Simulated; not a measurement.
**NH₃Br (doublet): correlated methods under varied settings at distance N1–H4 along a hydrogen transfer = 0.942 Å**

Aim: run NH₃Br (doublet) at one geometry under a spread of methods and options, and see what each costs and gives.

The runs use an electronic-structure code, Gaussian basis; the settings change from run to run.

5 further runs of the same task are left out: 2 for a mislabelled method, 2 that didn't finish, 1 set aside as unsound or not needed.

## 1. The system

The geometry derives from fragments relaxed apart (PBE0/def2-TZVP) and kept rigid, so it is no stationary point. A hydrogen atom is moved between rigid fragments. No spin-orbit coupling is included. The filled d shell of Br may be among the frozen orbitals whatever the setting's name suggests; the logs give the count.

5 atoms, charge 0, spin multiplicity 2.

Atoms are counted from 1 here; the program's logs count them from 0.

Bond lengths: N1–H2 1.012 Å, N1–H3 1.012 Å, N1–H4 0.942 Å. Angles: H2–N1–H3 107.1°, H2–N1–H4 107.1°, H3–N1–H4 107.1°.

## 2. MRCISD+Q(relaxed)(1,2)/6-31G

in.yaml reads:

```yaml
crystal:
  periodic: [false, false, false]
  atoms:
    - {symbol: N, position_ang: [-2.353718, -0.005881, -0.009153]}
    - {symbol: H, position_ang: [-2.650998, 0.961952, -0.009152]}
    - {symbol: H, position_ang: [-2.650997, -0.408181, 0.871107]}
    - {symbol: H, position_ang: [-1.411718, -0.005881, -0.009153]}
    - {symbol: Br, position_ang: [0.497282, -0.005880, -0.009153]}
basis:
  gaussian: {orbitals: 6-31G}
magnetization: {spin_polarized: false, initial_magnetization: 1}
correlation: {method: fic_mrcisd_q_relaxed, electrons: outside_noble_gas, active_space: {window: {electrons: 1, orbitals: 2}, states: [{multiplicity: 2, weights: [1, 1]}], root: 1}}
accuracy: high
```

Launch:

```sh
$ dft run in.yaml --threads 1 --pin off --events-out ev --progress --plain --max-ram 2393MiB
```

The program printed (excerpt; [...] marks lines left out):

```text
Functional definition: HF
  name "HF"
  cite "Fock, Z. Phys. 61, 126 (1930) doi:10.1007/BF01340294"
  parent pbe
[...]
783 factors; integrals over basis functions are off by at most 4.4e-9 eV
[...]
mean field -71516.16500498 eV, -2628.1705885353 hartree, gradient 1.7e-8 eV, S^2 0.750000; 12 other end points of the search recorded, 0 dependent functions left out
reference -71516.16500498 eV, -2628.1705885353 hartree; 23, 22 occupied and 21, 22 virtual orbitals, 783 factors
state -71515.21155449 eV, -2628.1355498762 hartree
state -71504.75651224 eV, -2627.7513341599 hartree
contracted CI cycle   1: correlation 0.00000000 eV, 0.0000000000 hartree, residual 1.93e1 eV
contracted CI cycle   2: correlation -4.62350643 eV, -0.1699107275 hartree, residual 3.41e0 eV
contracted CI cycle   3: correlation -4.82844239 eV, -0.1774419851 hartree, residual 9.03e-1 eV
contracted CI cycle   4: correlation -4.84921262 eV, -0.1782052770 hartree, residual 3.78e-1 eV
contracted CI cycle   5: correlation -4.85368366 eV, -0.1783695845 hartree, residual 2.11e-1 eV
contracted CI cycle   6: correlation -4.85493099 eV, -0.1784154231 hartree, residual 9.24e-2 eV
contracted CI cycle   7: correlation -4.85510360 eV, -0.1784217664 hartree, residual 3.01e-2 eV
contracted CI cycle   8: correlation -4.85512531 eV, -0.1784225641 hartree, residual 1.19e-2 eV
contracted CI cycle   9: correlation -4.85512891 eV, -0.1784226965 hartree, residual 5.06e-3 eV
[...]
contracted CI cycle 141: correlation -6.35479393 eV, -0.2335343696 hartree, residual 1.29e-6 eV
contracted CI cycle 142: correlation -6.35479393 eV, -0.2335343696 hartree, residual 9.45e-7 eV
contracted CI cycle 143: correlation -6.35479393 eV, -0.2335343696 hartree, residual 5.35e-7 eV
contracted CI cycle 144: correlation -6.35479393 eV, -0.2335343696 hartree, residual 3.65e-7 eV
contracted CI cycle 145: correlation -6.35479393 eV, -0.2335343696 hartree, residual 7.12e-7 eV
contracted CI cycle 146: correlation -6.35479393 eV, -0.2335343696 hartree, residual 7.39e-7 eV
contracted CI cycle 147: correlation -6.35479393 eV, -0.2335343696 hartree, residual 4.48e-7 eV
contracted CI cycle 148: correlation -6.35479393 eV, -0.2335343696 hartree, residual 1.36e-7 eV
contracted CI cycle 149: correlation -6.35479393 eV, -0.2335343696 hartree, residual 7.16e-7 eV
contracted CI cycle 150: correlation -6.35479393 eV, -0.2335343696 hartree, residual 1.28e-6 eV
contracted CI cycle 151: correlation -6.35479393 eV, -0.2335343696 hartree, residual 6.56e-7 eV
contracted CI cycle 152: correlation -6.35479393 eV, -0.2335343696 hartree, residual 7.37e-8 eV
contracted CI cycle 153: correlation -6.35479393 eV, -0.2335343696 hartree, residual 2.66e-7 eV
contracted CI cycle 154: correlation -6.35479393 eV, -0.2335343696 hartree, residual 2.48e-7 eV
contracted CI cycle 155: correlation -6.35479393 eV, -0.2335343696 hartree, residual 2.85e-7 eV
contracted CI cycle 156: correlation -6.35479393 eV, -0.2335343696 hartree, residual 5.95e-8 eV
state -71504.75651224 eV, -2627.7513341599 hartree; corrected -71513.11430546 eV, -2628.0584773957 hartree
Total energy: -71513.11430546 eV, -2628.0584773957 hartree
```

Wall time 4.8 s (1 thread of Arm Neoverse V2, shared host).

From the report: 2 determinants; active occupations (of the averaged states) 0.50, 0.50.

## 3. BCCD/6-31G*

Edit in.yaml of step 2 so:

```diff
@@ -9,5 +9,6 @@
 basis:
-  gaussian: {orbitals: 6-31G}
+  gaussian: {orbitals: "6-31G*"}
 magnetization: {spin_polarized: false, initial_magnetization: 1}
-correlation: {method: fic_mrcisd_q_relaxed, electrons: outside_noble_gas, active_space: {window: {electrons: 1, orbitals: 2}, states: [{multiplicity: 2, weights: [1, 1]}], root: 1}}
-accuracy: high
+hamiltonian: {xc: {name: PBE0}}
+correlation: {method: bccd, electrons: outside_noble_gas}
+scf: {omitted_lower_state_checks: [cluster_reference]}
```

Same command.

The program printed (excerpt; [...] marks lines left out):

```text
Functional definition: PBE0
  name "PBE0"
  cite "Adamo & Barone, J. Chem. Phys. 110, 6158 (1999) doi:10.1063/1.478522"
  cite "Perdew, Burke & Ernzerhof, Phys. Rev. Lett. 77, 3865 (1996) doi:10.1103/PhysRevLett.77.3865"
  parent pbe
[...]
563 factors; integrals over basis functions are off by at most 5.5e-4 eV
[...]
mean field -71565.29105095 eV, -2629.9759374259 hartree, gradient 2.2e-6 eV, S^2 0.750000; 6 other end points of the search recorded, 0 dependent functions left out
15 core orbitals not correlated: weight in the atoms' cores, before any rotation towards them, 1.000 or more for the frozen orbitals, at most 0.000 for the correlated occupied ones
reference -71517.31636432 eV, -2628.2129002106 hartree; 8, 7 occupied and 33, 34 virtual orbitals, 563 factors
second order -7.83968111 eV of doubles, -0.32025744 eV of singles
cycle   1  -8.44383949 eV  change   -3.6e-1 eV  update   6.2e-2
[...]
cycle  19  -8.72230089 eV  change   -1.7e-6 eV  update   1.2e-6
WARN: these amplitudes may be one of several solutions (largest doubles amplitude 0.04, level shift 0.36 eV)
Total energy: -71526.03866521 eV, -2628.5334388562 hartree
Checks for a lower state left out: cluster_reference
```

Run time: 6 s. Hardware: 1 thread of Arm Neoverse V2, shared host.

From the report: correlation -8.7223 eV; largest double amplitude 0.04. The report flags that the cluster equations may have other roots.

## 4. CCSD(T) on UHF/STO-3G

in.yaml reads:

```yaml
crystal:
  periodic: [false, false, false]
  atoms:
    - {symbol: N, position_ang: [-2.353718, -0.005881, -0.009153]}
    - {symbol: H, position_ang: [-2.650998, 0.961952, -0.009152]}
    - {symbol: H, position_ang: [-2.650997, -0.408181, 0.871107]}
    - {symbol: H, position_ang: [-1.411718, -0.005881, -0.009153]}
    - {symbol: Br, position_ang: [0.497282, -0.005880, -0.009153]}
basis:
  gaussian: {orbitals: STO-3G}
magnetization: {spin_polarized: true, initial_magnetization: 1}
correlation: {method: ccsd_t, electrons: all, diis_vectors: 2}
scf: {lower_state_search: off}
output: {forces: true}
```

Launched as before.

The program printed (excerpt; [...] marks lines left out):

```text
Functional definition: HF
  name "HF"
  cite "Fock, Z. Phys. 61, 126 (1930) doi:10.1007/BF01340294"
  parent pbe
[...]
278 factors; integrals over basis functions are off by at most 2.3e-5 eV
[...]
mean field -70751.30719173 eV, -2600.0625823377 hartree, gradient 1.2e-6 eV, S^2 0.751592; 0 other end points of the search recorded, 0 dependent functions left out
reference -70751.30719173 eV, -2600.0625823377 hartree; 23, 22 occupied and 3, 4 virtual orbitals, 278 factors
second order -1.25914406 eV of doubles, -0.00000000 eV of singles
cycle   1  -1.56771801 eV  change   -3.1e-1 eV  update   3.8e-2
[...]
cycle   5  -1.71855684 eV  change   -2.0e-8 eV  update   3.3e-8
perturbative correction -0.00381140 eV, -0.0001400665 hartree
[...]
Total energy: -70753.02955997 eV, -2600.1258782030 hartree
Atom 0 at    -2.353718    -0.005881    -0.009153 Å, force    -7.160414    -1.541885    -2.399956 eV/Å
Atom 1 at    -2.650998     0.961952    -0.009152 Å, force    -0.545684     2.057129     0.272223 eV/Å
Atom 2 at    -2.650997    -0.408181     0.871107 Å, force    -0.545683    -0.607497     1.984145 eV/Å
Atom 3 at    -1.411718    -0.005881    -0.009153 Å, force     6.426566     0.073688     0.114690 eV/Å
Atom 4 at     0.497282    -0.005880    -0.009153 Å, force     1.825216     0.018566     0.028897 eV/Å
Dipole moment:     0.100221     0.182726     0.284414 e Å
Checks for a lower state left out: starts, cluster_reference, orbital_swaps, neighbouring_geometries, increment
```

It took 4.2 s on 1 thread of Arm Neoverse V2, shared host.

From the report: ⟨S²⟩ of the determinant 0.752 (pure doublet: 0.75); correlation -1.7224 eV; T1 0.008; largest double amplitude 0.07.

## 5. CCSD on UHF/STO-3G

Edit in.yaml of step 4 so:

```diff
@@ -11,4 +11,3 @@
 magnetization: {spin_polarized: true, initial_magnetization: 1}
-correlation: {method: ccsd_t, electrons: all, diis_vectors: 2}
-scf: {lower_state_search: off}
+correlation: {method: ccsd, electrons: outside_noble_gas}
 output: {forces: true}
```

Same command.

The program printed (excerpt; [...] marks lines left out):

```text
Functional definition: HF
  name "HF"
  cite "Fock, Z. Phys. 61, 126 (1930) doi:10.1007/BF01340294"
  parent pbe
[...]
278 factors; integrals over basis functions are off by at most 2.3e-5 eV
[...]
mean field -70751.30719173 eV, -2600.0625823377 hartree, gradient 1.2e-6 eV, S^2 0.751592; 13 other end points of the search recorded, 0 dependent functions left out
determinant -70751.30719173 eV, -2600.0625823377 hartree, with singles and doubles -70753.01966271 eV, -2600.1255144852 hartree
determinant -70751.15924529 eV, -2600.0571454062 hartree, with singles and doubles -70752.81912132 eV, -2600.1181447254 hartree
determinant -70751.15010725 eV, -2600.0568095894 hartree, with singles and doubles -70752.80114484 eV, -2600.1174841020 hartree
determinant -70751.30719173 eV, -2600.0625823377 hartree, with singles and doubles -70753.02000914 eV, -2600.1255272165 hartree
[...]
reference -70751.30719173 eV, -2600.0625823377 hartree; 8, 7 occupied and 3, 4 virtual orbitals, 278 factors
second order -1.25255640 eV of doubles, -0.00000000 eV of singles
cycle   1  -1.71281672 eV  change    7.0e-7 eV  update   1.4e-6
[...]
cycle   5  -1.71281566 eV  change    1.0e-8 eV  update   8.8e-8
[...]
Total energy: -70753.02000739 eV, -2600.1255271523 hartree
Atom 0 at    -2.353718    -0.005881    -0.009153 Å, force    -7.158795    -1.543142    -2.401912 eV/Å
Atom 1 at    -2.650998     0.961952    -0.009152 Å, force    -0.544465     2.054534     0.274036 eV/Å
Atom 2 at    -2.650997    -0.408181     0.871107 Å, force    -0.544464    -0.604770     1.982539 eV/Å
Atom 3 at    -1.411718    -0.005881    -0.009153 Å, force     6.419155     0.074984     0.116708 eV/Å
Atom 4 at     0.497282    -0.005880    -0.009153 Å, force     1.828570     0.018393     0.028628 eV/Å
Dipole moment:     0.100231     0.182809     0.284544 e Å
```

Wall time 1.5 s (1 thread of Arm Neoverse V2, shared host).

From the report: ⟨S²⟩ of the determinant 0.752 (pure doublet: 0.75); correlation -1.7128 eV; T1 0.013; largest double amplitude 0.07.

## 6. MP2 on UHF/cc-pVDZ

Edit in.yaml of step 5 so:

```diff
@@ -9,5 +9,5 @@
 basis:
-  gaussian: {orbitals: STO-3G}
+  gaussian: {orbitals: cc-pVDZ}
 magnetization: {spin_polarized: true, initial_magnetization: 1}
-correlation: {method: ccsd, electrons: outside_noble_gas}
-output: {forces: true}
+hamiltonian: {pseudopotentials: {relativity: scalar}}
+correlation: {method: mp2, electrons: outside_noble_gas}
```

The command is unchanged.

The program printed (excerpt; [...] marks lines left out):

```text
Functional definition: HF
  name "HF"
  cite "Fock, Z. Phys. 61, 126 (1930) doi:10.1007/BF01340294"
  parent pbe
[...]
579 factors; integrals over basis functions are off by at most 1.1e-3 eV
[...]
mean field -72197.80503424 eV, -2653.2203975783 hartree, gradient 2.3e-6 eV, S^2 0.758224; 12 other end points of the search recorded, 0 dependent functions left out
15 core orbitals not correlated: weight in the atoms' cores, before any rotation towards them, 1.000 or more for the frozen orbitals, at most 0.000 for the correlated occupied ones
reference -72197.80503424 eV, -2653.2203975783 hartree; 8, 7 occupied and 33, 34 virtual orbitals, 579 factors
second order -7.75002562 eV of doubles, -0.00000000 eV of singles
Total energy: -72205.55505986 eV, -2653.5052057668 hartree
Relativity: scalar
```

Run time: 4.2 s. Hardware: 1 thread of Arm Neoverse V2, shared host.

From the report: ⟨S²⟩ of the determinant 0.758 (pure doublet: 0.75).

## 7. NEVPT4(SD)(7,6)/STO-3G

Edit in.yaml of step 6 so:

```diff
@@ -9,5 +9,4 @@
 basis:
-  gaussian: {orbitals: cc-pVDZ}
-magnetization: {spin_polarized: true, initial_magnetization: 1}
-hamiltonian: {pseudopotentials: {relativity: scalar}}
-correlation: {method: mp2, electrons: outside_noble_gas}
+  gaussian: {orbitals: STO-3G}
+magnetization: {spin_polarized: false, initial_magnetization: 1}
+correlation: {method: fic_nevpt4_sd, electrons: outside_noble_gas, active_space: {window: {electrons: 7, orbitals: 6}, states: [{multiplicity: 2, weights: [0.5, 0.5, 0.5]}, {multiplicity: 4, weights: [1]}], root: 0}}
```

Same command.

The program printed (excerpt; [...] marks lines left out):

```text
Functional definition: HF
  name "HF"
  cite "Fock, Z. Phys. 61, 126 (1930) doi:10.1007/BF01340294"
  parent pbe
[...]
325 factors; integrals over basis functions are off by at most 5.4e-8 eV
[...]
mean field -70751.29291920 eV, -2600.0620578317 hartree, gradient 7.2e-6 eV, S^2 0.750000; 12 other end points of the search recorded, 0 dependent functions left out
reference -70751.29291920 eV, -2600.0620578317 hartree; 23, 22 occupied and 3, 4 virtual orbitals, 325 factors
state -70751.30873307 eV, -2600.0626389807 hartree
state -70751.15837841 eV, -2600.0571135491 hartree
state -70751.14564971 eV, -2600.0566457779 hartree
state -70751.30873307 eV, -2600.0626389807 hartree; corrected -70752.95493389 eV, -2600.1231357451 hartree
state -70751.15837841 eV, -2600.0571135491 hartree; corrected -70752.75774097 eV, -2600.1158890389 hartree
state -70751.14564971 eV, -2600.0566457779 hartree; corrected -70752.74296010 eV, -2600.1153458519 hartree
state -70737.94526937 eV, -2599.5715407479 hartree
state -70737.94526937 eV, -2599.5715407479 hartree; corrected -70739.50748487 eV, -2599.6289511088 hartree
Total energy: -70752.95493389 eV, -2600.1231357451 hartree
```

Wall time 2.8 s (1 thread of Arm Neoverse V2, shared host).

From the report: 150 determinants; active occupations (of the averaged states) 1.81, 1.80, 1.58, 1.40, 0.40, 0.00.

## 8. CCSD(T) on ROHF/cc-pVDZ

Edit in.yaml of step 7 so:

```diff
@@ -9,4 +9,4 @@
 basis:
-  gaussian: {orbitals: STO-3G}
+  gaussian: {orbitals: cc-pVDZ}
 magnetization: {spin_polarized: false, initial_magnetization: 1}
-correlation: {method: fic_nevpt4_sd, electrons: outside_noble_gas, active_space: {window: {electrons: 7, orbitals: 6}, states: [{multiplicity: 2, weights: [0.5, 0.5, 0.5]}, {multiplicity: 4, weights: [1]}], root: 0}}
+correlation: {method: ccsd_t, electrons: outside_noble_gas, diis_vectors: 1}
```

Same command.

The program printed (excerpt; [...] marks lines left out):

```text
Functional definition: HF
  name "HF"
  cite "Fock, Z. Phys. 61, 126 (1930) doi:10.1007/BF01340294"
  parent pbe
[...]
579 factors; integrals over basis functions are off by at most 1.1e-3 eV
[...]
mean field -71525.98532697 eV, -2628.5314787122 hartree, gradient 3.0e-6 eV, S^2 0.750000; 14 other end points of the search recorded, 0 dependent functions left out
[...]
determinant -71525.98532697 eV, -2628.5314787122 hartree, with singles and doubles -71534.65464722 eV, -2628.8500703551 hartree
determinant -71525.73060949 eV, -2628.5221180173 hartree, with singles and doubles -71534.35481286 eV, -2628.8390516454 hartree
determinant -71525.68929652 eV, -2628.5205997937 hartree, with singles and doubles -71534.29509430 eV, -2628.8368570289 hartree
determinant -71525.98532697 eV, -2628.5314787122 hartree, with singles and doubles -71534.65853859 eV, -2628.8502133600 hartree
determinant -71525.73060949 eV, -2628.5221180173 hartree, with singles and doubles -71534.35285186 eV, -2628.8389795801 hartree
determinant -71525.68929652 eV, -2628.5205997937 hartree, with singles and doubles -71534.29508368 eV, -2628.8368566384 hartree
15 core orbitals not correlated: weight in the atoms' cores, before any rotation towards them, 1.000 or more for the frozen orbitals, at most 0.000 for the correlated occupied ones
reference -71525.98532697 eV, -2628.5314787122 hartree; 8, 7 occupied and 33, 34 virtual orbitals, 579 factors
second order -7.81934398 eV of doubles, -0.06968637 eV of singles
cycle   1  -8.67321226 eV  change   -6.5e-7 eV  update   1.5e-6
perturbative correction -0.15141190 eV, -0.0055642845 hartree
Total energy: -71534.80995113 eV, -2628.8557776685 hartree
```

Run time: 12 s. Hardware: 1 thread of Arm Neoverse V2, shared host.

From the report: correlation -8.8246 eV; T1 0.026; largest double amplitude 0.04.

## 9. The runs in one table

Where basis and cores are those of an earlier UCCSDT(Q)/cc-pVDZ run (-71534.8397 eV), and the state is the same kind, the miss against it is given. † marks a result that the program doubts.

| level | correlated | functions | energy (eV) | from UCCSDT(Q) (meV) | time |
| --- | --- | --- | --- | --- | --- |
| MRCISD+Q(relaxed)(1,2)/6-31G (excited root 1 of an average) | outside noble gas | 44 | -71513.1143 |  | 4.8 s |
| BCCD/6-31G* (on PBE0 orbitals) † | outside noble gas | 56 | -71526.0387 |  | 6 s |
| CCSD(T) on UHF/STO-3G | all | 26 | -70753.0296 |  | 4.2 s |
| CCSD on UHF/STO-3G | outside noble gas | 26 | -70753.0200 |  | 1.5 s |
| MP2 on UHF/cc-pVDZ (relativity set) | outside noble gas | 56 | -72205.5551 |  | 4.2 s |
| NEVPT4(SD)(7,6)/STO-3G (lowest root of an average) | outside noble gas | 26 | -70752.9549 |  | 2.8 s |
| CCSD(T) on ROHF/cc-pVDZ | outside noble gas | 56 | -71534.8100 | 29.8 | 12 s |

## 10. What came out

| quantity | value |
| --- | --- |
| runs | 7 |
| quickest | CCSD on UHF/STO-3G, 1.5 s |
| slowest | CCSD(T) on ROHF/cc-pVDZ, 12 s |

Total energies in different bases, with other cores or another treatment of relativity can't be set against each other. CCSD(T) on ROHF/cc-pVDZ took 8 times as long as CCSD on UHF/STO-3G; the jobs differ in more than the method.
